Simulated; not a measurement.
The system is LiLaO3.

```
La O Li
1.0
     3.82263    0.00000    0.00000
     0.00000    3.82263    0.00000
     0.00000    0.00000    3.82263
La O Li
1 3 1
Cartesian
  0.0000 0.0000 0.0000
  0.0000 1.9113 1.9113
  1.9113 0.0000 1.9113
  1.9113 1.9113 0.0000
  1.9113 1.9113 1.9113
```

The cell comes from a database or a generator and needn't be the stable form of this composition.

```yaml
Program: an electronic-structure code
Task: single point
Functional: PBEsol
Potentials_or_basis: built-in PAW
Cutoff: "420 eV (not typed: the program's choice for these potentials)"
k_mesh: 7 × 7 × 7
Occupations: fermi-dirac, width 0.05 eV
Spin: no spin polarisation
```

On this cell: pressure -8.1 GPa; largest force zero by symmetry; band gap on the k mesh none (metal or under the smearing width).

The same run follows on a disturbed copy (atoms moved at random, drawn with an rms of 0.05 Å):

```
La O Li
1.0
     3.82263    0.00000    0.00000
     0.00000    3.82263    0.00000
     0.00000    0.00000    3.82263
La O Li
1 3 1
Cartesian
  -0.0357 -0.0199 0.0273
  0.0231 1.8670 1.9305
  1.8751 0.0034 1.9373
  1.9081 1.9093 -0.0178
  1.8998 1.9180 1.8958
```

Problem. What changes?

Solution. The energy (extrapolated to zero smearing) moves by +3.8 meV/atom; pressure -8.0 GPa; largest force 0.456 eV/Å; band gap on the k mesh none (metal or under the smearing width).

Forces in eV/Å, atoms in the order of the input:
```
La   0.084  0.064 -0.103
O   -0.437  0.088 -0.097
O    0.119 -0.122 -0.105
O    0.084  0.043  0.237
Li   0.151 -0.072  0.068
```

Stress tensor (GPa, compression positive):
```
-7.94  0.19 -0.07
 0.19 -7.96  0.00
-0.07  0.00 -8.01
```

Caveats: the PAW data sets come from PBE, with cores solved anew for the run's functional, which leaves a small shift of forces and pressure.

Time and hardware: of two timed runs behind this (PBEsol single point; inputs of 5 atoms), the shorter took 1.6 s of wall time and the longer 16 s, on one thread of Intel Xeon at 2.3 GHz. Launch command: `dft run input.yaml --threads 1 --pin off --max-ram 3584MiB --backend cpu --events-out ev --progress --plain --runs-dir out`. The hosts were shared, so the times are rough. The program was a development build.
